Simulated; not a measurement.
**C₂H₇FSi₂: a spread of methods and bases**

How do the results and run time of C₂H₇FSi₂ respond when the settings are drawn wide?

Computed with an electronic-structure code, Gaussian basis. Level: the settings change from run to run.

### 1 The relaxed structure

The structure was relaxed beforehand with PBE0-D4 in a triple-zeta def2 set.

SMILES `F[SiH2]/C=C/[SiH3]`, 12 atoms, charge 0, spin multiplicity 1.

Atoms are counted from 1 here; the program's logs count them from 0.

Bond lengths: F1–Si2 1.602 Å, Si2–C3 1.852 Å, Si2–H6 1.484 Å, Si2–H7 1.484 Å, C3–C4 1.338 Å, C3–H8 1.092 Å, C4–Si5 1.865 Å, C4–H9 1.091 Å, Si5–H10 1.488 Å, Si5–H11 1.486 Å, Si5–H12 1.488 Å. Angles: F1–Si2–C3 108.1°, F1–Si2–H6 108.0°, F1–Si2–H7 108.0°, C3–Si2–H6 111.5°, C3–Si2–H7 111.5°, H6–Si2–H7 109.6°, Si2–C3–C4 123.0°, Si2–C3–H8 118.2°, C4–C3–H8 118.8°, C3–C4–Si5 123.7°, C3–C4–H9 118.1°, Si5–C4–H9 118.3°, C4–Si5–H10 110.5°, C4–Si5–H11 108.7°, C4–Si5–H12 110.5°, H10–Si5–H11 109.6°, H10–Si5–H12 107.9°, H11–Si5–H12 109.6°.

As a file:

```xyz
12
charge 0, multiplicity 1
F    -1.6323    2.3491    0.0824
Si   -0.9984    1.5687    1.3292
C    -0.0374    0.1257    0.6775
C     0.0649   -0.1517   -0.6270
Si    1.0273   -1.5988   -1.3034
H    -0.1256    2.5160    2.0670
H    -2.1106    1.1299    2.2089
H     0.4665   -0.5250    1.3947
H    -0.4432    0.5059   -1.3333
H     0.1345   -2.5009   -2.0796
H     1.6269   -2.3465   -0.1672
H     2.1044   -1.1275   -2.2151
```

### 2 HSE06/x2c-TZVPPall

Set apart from the defaults: multiplicity 3, D3(BJ) dispersion.

in.yaml reads:

```yaml
crystal:
  periodic: [false, false, false]
  atoms:
    - {symbol: F, position_ang: [-1.632329, 2.349084, 0.082421]}
    - {symbol: Si, position_ang: [-0.998433, 1.568724, 1.329248]}
    - {symbol: C, position_ang: [-0.037429, 0.125654, 0.677488]}
    - {symbol: C, position_ang: [0.064944, -0.151710, -0.626974]}
    - {symbol: Si, position_ang: [1.027337, -1.598784, -1.303422]}
    - {symbol: H, position_ang: [-0.125619, 2.515963, 2.067038]}
    - {symbol: H, position_ang: [-2.110625, 1.129895, 2.208938]}
    - {symbol: H, position_ang: [0.466522, -0.524987, 1.394710]}
    - {symbol: H, position_ang: [-0.443173, 0.505916, -1.333336]}
    - {symbol: H, position_ang: [0.134529, -2.500887, -2.079590]}
    - {symbol: H, position_ang: [1.626881, -2.346533, -0.167187]}
    - {symbol: H, position_ang: [2.104395, -1.127533, -2.215133]}
basis:
  gaussian: {orbitals: x2c-TZVPPall}
magnetization: {spin_polarized: true, initial_magnetization: 2}
hamiltonian: {xc: {name: HSE06}, dispersion: d3bj}
output: {forces: true}
```

Launch:

```sh
$ dft run in.yaml --threads 4 --pin off --events-out ev --progress --plain --max-ram 10444MiB
```

Log, cut to the lines that bear on the results:

```text
Functional definition: HSE06
  name "HSE06"
  cite "Heyd, Scuseria & Ernzerhof, J. Chem. Phys. 118, 8207 (2003) doi:10.1063/1.1564060"
  cite "Krukau, Vydrov, Izmaylov & Scuseria, J. Chem. Phys. 125, 224106 (2006) doi:10.1063/1.2404663"
  cite "Heyd & Scuseria, J. Chem. Phys. 120, 7274 (2004) doi:10.1063/1.1668634"
  cite "Ernzerhof & Perdew, J. Chem. Phys. 109, 3313 (1998) doi:10.1063/1.476928"
  cite "Perdew, Burke & Ernzerhof, Phys. Rev. Lett. 77, 3865 (1996) doi:10.1103/PhysRevLett.77.3865"
  parent pbe
[...]
  # The whole range is PBE's own exchange, as in plane waves. The composition of these papers is wPBEh.
[...]
1533 factors; their error is unknown
131 factors; integrals over basis functions are off by at most 8.4e-7 eV
[...]
mean field -20683.35813284 eV, -760.0993916981 hartree, gradient 2.8e-5 eV, S^2 2.008597; 2 other end points of the search recorded, 0 dependent functions left out
[...]
reference -20683.35818089 eV, -760.0993934639 hartree; 29, 27 occupied and 246, 248 virtual orbitals, 1533 factors
Total energy: -20683.54755141 eV, -760.1063527024 hartree
Relativity: scalar
Atom 0 at    -1.632329     2.349084     0.082421 Å, force    -0.004252     0.001513    -0.046046 eV/Å
Atom 1 at    -0.998433     1.568724     1.329248 Å, force     0.356873    -0.499417     0.119119 eV/Å
Atom 2 at    -0.037429     0.125654     0.677488 Å, force    -1.062128     2.394023     8.713244 eV/Å
Atom 3 at     0.064944    -0.151710    -0.626974 Å, force     1.083369    -2.430560    -8.767905 eV/Å
Atom 4 at     1.027337    -1.598784    -1.303422 Å, force    -0.379549     0.543659    -0.003401 eV/Å
Atom 5 at    -0.125619     2.515963     2.067038 Å, force    -0.030669     0.095012     0.057336 eV/Å
Atom 6 at    -2.110625     1.129895     2.208938 Å, force    -0.072303     0.065232     0.060514 eV/Å
Atom 7 at     0.466522    -0.524987     1.394710 Å, force    -0.100599     0.149607     0.059641 eV/Å
Atom 8 at    -0.443173     0.505916    -1.333336 Å, force     0.098846    -0.148455    -0.061607 eV/Å
Atom 9 at     0.134529    -2.500887    -2.079590 Å, force     0.032007    -0.102469    -0.069354 eV/Å
Atom 10 at     1.626881    -2.346533    -0.167187 Å, force    -0.000561     0.002036     0.010976 eV/Å
Atom 11 at     2.104395    -1.127533    -2.215133 Å, force     0.078968    -0.070180    -0.072518 eV/Å
Dipole moment:     0.112476    -0.144364     0.163858 e Å
```

It took 4.4 s on 4 threads of AMD EPYC 9R45, shared host; peak memory 1.1 GiB.

Largest force 9.163 eV/Å, dipole 1.18 D, ⟨S²⟩ 2.009.

### 3 r2SCANh/cc-pVTZ-DK

Options: multiplicity 3, atoms shaken by 0.15 Å, D3(BJ) dispersion, high accuracy.

in.yaml reads:

```yaml
crystal:
  periodic: [false, false, false]
  atoms:
    - {symbol: F, position_ang: [-1.821700, 2.192540, 0.230773]}
    - {symbol: Si, position_ang: [-0.865363, 1.427675, 1.194594]}
    - {symbol: C, position_ang: [0.089969, 0.259132, 0.678322]}
    - {symbol: C, position_ang: [0.393053, 0.062799, -0.672711]}
    - {symbol: Si, position_ang: [1.175261, -1.515604, -1.407817]}
    - {symbol: H, position_ang: [-0.366422, 2.543046, 1.909591]}
    - {symbol: H, position_ang: [-1.909314, 1.243368, 2.294909]}
    - {symbol: H, position_ang: [0.400029, -0.324270, 1.445639]}
    - {symbol: H, position_ang: [-0.347625, 0.452327, -1.471928]}
    - {symbol: H, position_ang: [0.349097, -2.483623, -1.862980]}
    - {symbol: H, position_ang: [1.761757, -2.223366, 0.065290]}
    - {symbol: H, position_ang: [2.086617, -1.154048, -2.438679]}
basis:
  gaussian: {orbitals: cc-pVTZ-DK}
magnetization: {spin_polarized: true, initial_magnetization: 2}
hamiltonian: {xc: {name: r2SCANh}, dispersion: d3bj}
accuracy: high
```

The command is unchanged.

Log, cut to the lines that bear on the results:

```text
Warning: the engine holds no damping parameters fitted to this dispersion correction and functional, so the run takes those fitted to r2scanh beside the three-body term, which d3bj leaves out (hamiltonian.dispersion, under Limitations)
Functional definition: r2SCANh
  name "r2SCANh"
  cite "Bursch, Neugebauer, Ehlert & Grimme, J. Chem. Phys. 156, 134105 (2022) doi:10.1063/5.0086040"
  cite "Furness, Kaplan, Ning, Perdew & Sun, J. Phys. Chem. Lett. 11, 8208 (2020) doi:10.1021/acs.jpclett.0c02405"
  cite "Furness, Kaplan, Ning, Perdew & Sun, J. Phys. Chem. Lett. 11, 9248 (2020) doi:10.1021/acs.jpclett.0c03077"
  parent r2scan
[...]
4579 factors; integrals over basis functions are off by at most 2.9e-8 eV
[...]
mean field -20689.56696509 eV, -760.3275620751 hartree, gradient 6.3e-8 eV, S^2 2.015271; 2 other end points of the search recorded, 0 dependent functions left out
reference -20689.56696834 eV, -760.3275621943 hartree; 29, 27 occupied and 227, 229 virtual orbitals, 4579 factors
Total energy: -20689.65041526 eV, -760.3306288119 hartree
Relativity: scalar
```

It took 15 s on 4 threads of AMD EPYC 9R45, shared host; peak memory 2.5 GiB.

⟨S²⟩ 2.015.

### 4 wB97/aug-cc-pVDZ

Options: a grid of angular degree 11, high accuracy.

in.yaml reads:

```yaml
crystal:
  periodic: [false, false, false]
  atoms:
    - {symbol: F, position_ang: [-1.632329, 2.349084, 0.082421]}
    - {symbol: Si, position_ang: [-0.998433, 1.568724, 1.329248]}
    - {symbol: C, position_ang: [-0.037429, 0.125654, 0.677488]}
    - {symbol: C, position_ang: [0.064944, -0.151710, -0.626974]}
    - {symbol: Si, position_ang: [1.027337, -1.598784, -1.303422]}
    - {symbol: H, position_ang: [-0.125619, 2.515963, 2.067038]}
    - {symbol: H, position_ang: [-2.110625, 1.129895, 2.208938]}
    - {symbol: H, position_ang: [0.466522, -0.524987, 1.394710]}
    - {symbol: H, position_ang: [-0.443173, 0.505916, -1.333336]}
    - {symbol: H, position_ang: [0.134529, -2.500887, -2.079590]}
    - {symbol: H, position_ang: [1.626881, -2.346533, -0.167187]}
    - {symbol: H, position_ang: [2.104395, -1.127533, -2.215133]}
basis:
  gaussian: {orbitals: aug-cc-pVDZ, final_grid: {core_spheres: 5, valence_spheres: 4, degree: 11}}
hamiltonian: {xc: {name: wB97}}
accuracy: high
```

Launched as before.

Log, cut to the lines that bear on the results:

```text
Functional definition: wB97
  name "wB97"
  cite "Chai & Head-Gordon, J. Chem. Phys. 128, 084106 (2008) doi:10.1063/1.2834918"
  cite "Becke, J. Chem. Phys. 107, 8554 (1997) doi:10.1063/1.475007"
[...]
  # The coefficients of nought are those of the uniform gas.
[...]
      + integral(e_c_pw_opposite_spin*poly(b97_u_opposite, 1, cos1, cos2, cos3, cos4))
3732 factors; integrals over basis functions are off by at most 3.7e-9 eV
1095 factors; integrals over basis functions are off by at most 2.6e-9 eV
[...]
mean field -20659.89677488 eV, -759.2372026959 hartree, gradient 5.2e-8 eV, S^2 0.000000; 0 other end points of the search recorded, 0 dependent functions left out
reference -20659.89676958 eV, -759.2372025009 hartree; 28, 28 occupied and 158, 158 virtual orbitals, 3732 factors
Total energy: -20659.89676958 eV, -759.2372025009 hartree
```

Run time: 3.2 s. Hardware: 4 threads of AMD EPYC 9R45, shared host; peak memory 1.2 GiB.

### 5 BHLYP/cc-pVTZ-DK

Options: D3(BJ) dispersion, high accuracy.

Edit in.yaml of step 4 so:

```diff
@@ -16,4 +16,4 @@
 basis:
-  gaussian: {orbitals: aug-cc-pVDZ, final_grid: {core_spheres: 5, valence_spheres: 4, degree: 11}}
-hamiltonian: {xc: {name: wB97}}
+  gaussian: {orbitals: cc-pVTZ-DK}
+hamiltonian: {xc: {name: BHLYP}, dispersion: d3bj}
 accuracy: high
```

Launched as before.

Log:

```text
Functional definition: BHLYP
  name "BHLYP"
  cite "Becke, J. Chem. Phys. 98, 1372 (1993) doi:10.1063/1.464304"
  cite "Becke, Phys. Rev. A 38, 3098 (1988) doi:10.1103/PhysRevA.38.3098"
  cite "Lee, Yang & Parr, Phys. Rev. B 37, 785 (1988) doi:10.1103/PhysRevB.37.785"
  parameter a = 0.5
  exchange = (1 - a)*b88_x + a*exact_x
  correlation = lyp_c
4557 factors; integrals over basis functions are off by at most 1.1e-8 eV
mean field evaluation 1: about -20692.9093 eV, gradient 4.7e1 eV
mean field evaluation 2: about -20693.1275 eV, gradient 4.7e1 eV
mean field evaluation 4: about -20697.3299 eV, gradient 2.4e0 eV
mean field evaluation 8: about -20697.5235 eV, gradient 1.9e-1 eV
mean field evaluation 16: about -20697.5236 eV, gradient 5.4e-5 eV
mean field -20697.52356266 eV, -760.6199616425 hartree, gradient 3.4e-8 eV, S^2 0.000000; 0 other end points of the search recorded, 0 dependent functions left out
reference -20697.52359872 eV, -760.6199629676 hartree; 28, 28 occupied and 228, 228 virtual orbitals, 4557 factors
Total energy: -20697.90977569 eV, -760.6341547095 hartree
Relativity: scalar
```

Wall time 7 s (4 threads of AMD EPYC 9R45, shared host); peak memory 1.9 GiB.

### 6 revPBE/ANO-RCC-VTZP

This run has density fitting with cc-pVTZ-jkfit, high accuracy.

Edit in.yaml of step 5 so:

```diff
@@ -16,4 +16,4 @@
 basis:
-  gaussian: {orbitals: cc-pVTZ-DK}
-hamiltonian: {xc: {name: BHLYP}, dispersion: d3bj}
+  gaussian: {orbitals: ANO-RCC-VTZP, fitting: {mean_field: cc-pVTZ-jkfit}}
+hamiltonian: {xc: {name: revPBE}}
 accuracy: high
```

The command is unchanged.

Log:

```text
Functional definition: revPBE
  name "revPBE"
  cite "Zhang & Yang, Phys. Rev. Lett. 80, 890 (1998) doi:10.1103/PhysRevLett.80.890"
  cite "Perdew, Burke & Ernzerhof, Phys. Rev. Lett. 77, 3865 (1996) doi:10.1103/PhysRevLett.77.3865"
  parameter kappa = 1.245
  parameter beta = 0.06672455060314922
  exchange = pbe_x(kappa = kappa, mu = beta*pi^2/3)
  correlation = pbe_c(beta = beta)
689 factors; integrals over basis functions are off by at most 4.3e-1 eV
mean field evaluation 1: about -20686.1259 eV, gradient 6.4e1 eV
mean field evaluation 2: about -20665.2868 eV, gradient 1.1e2 eV
mean field evaluation 4: about -20695.2599 eV, gradient 9.8e0 eV
mean field evaluation 8: about -20695.4883 eV, gradient 2.7e-1 eV
mean field evaluation 16: about -20695.4885 eV, gradient 1.7e-5 eV
mean field -20695.48847803 eV, -760.5451736617 hartree, gradient 6.8e-8 eV, S^2 0.000000; 0 other end points of the search recorded, 0 dependent functions left out
reference -20695.48848596 eV, -760.5451739530 hartree; 28, 28 occupied and 228, 228 virtual orbitals, 689 factors
Total energy: -20695.48848596 eV, -760.5451739530 hartree
Relativity: scalar
```

Run time: 3.2 s. Hardware: 4 threads of AMD EPYC 9R45, shared host.

[end of part 1 of 2]
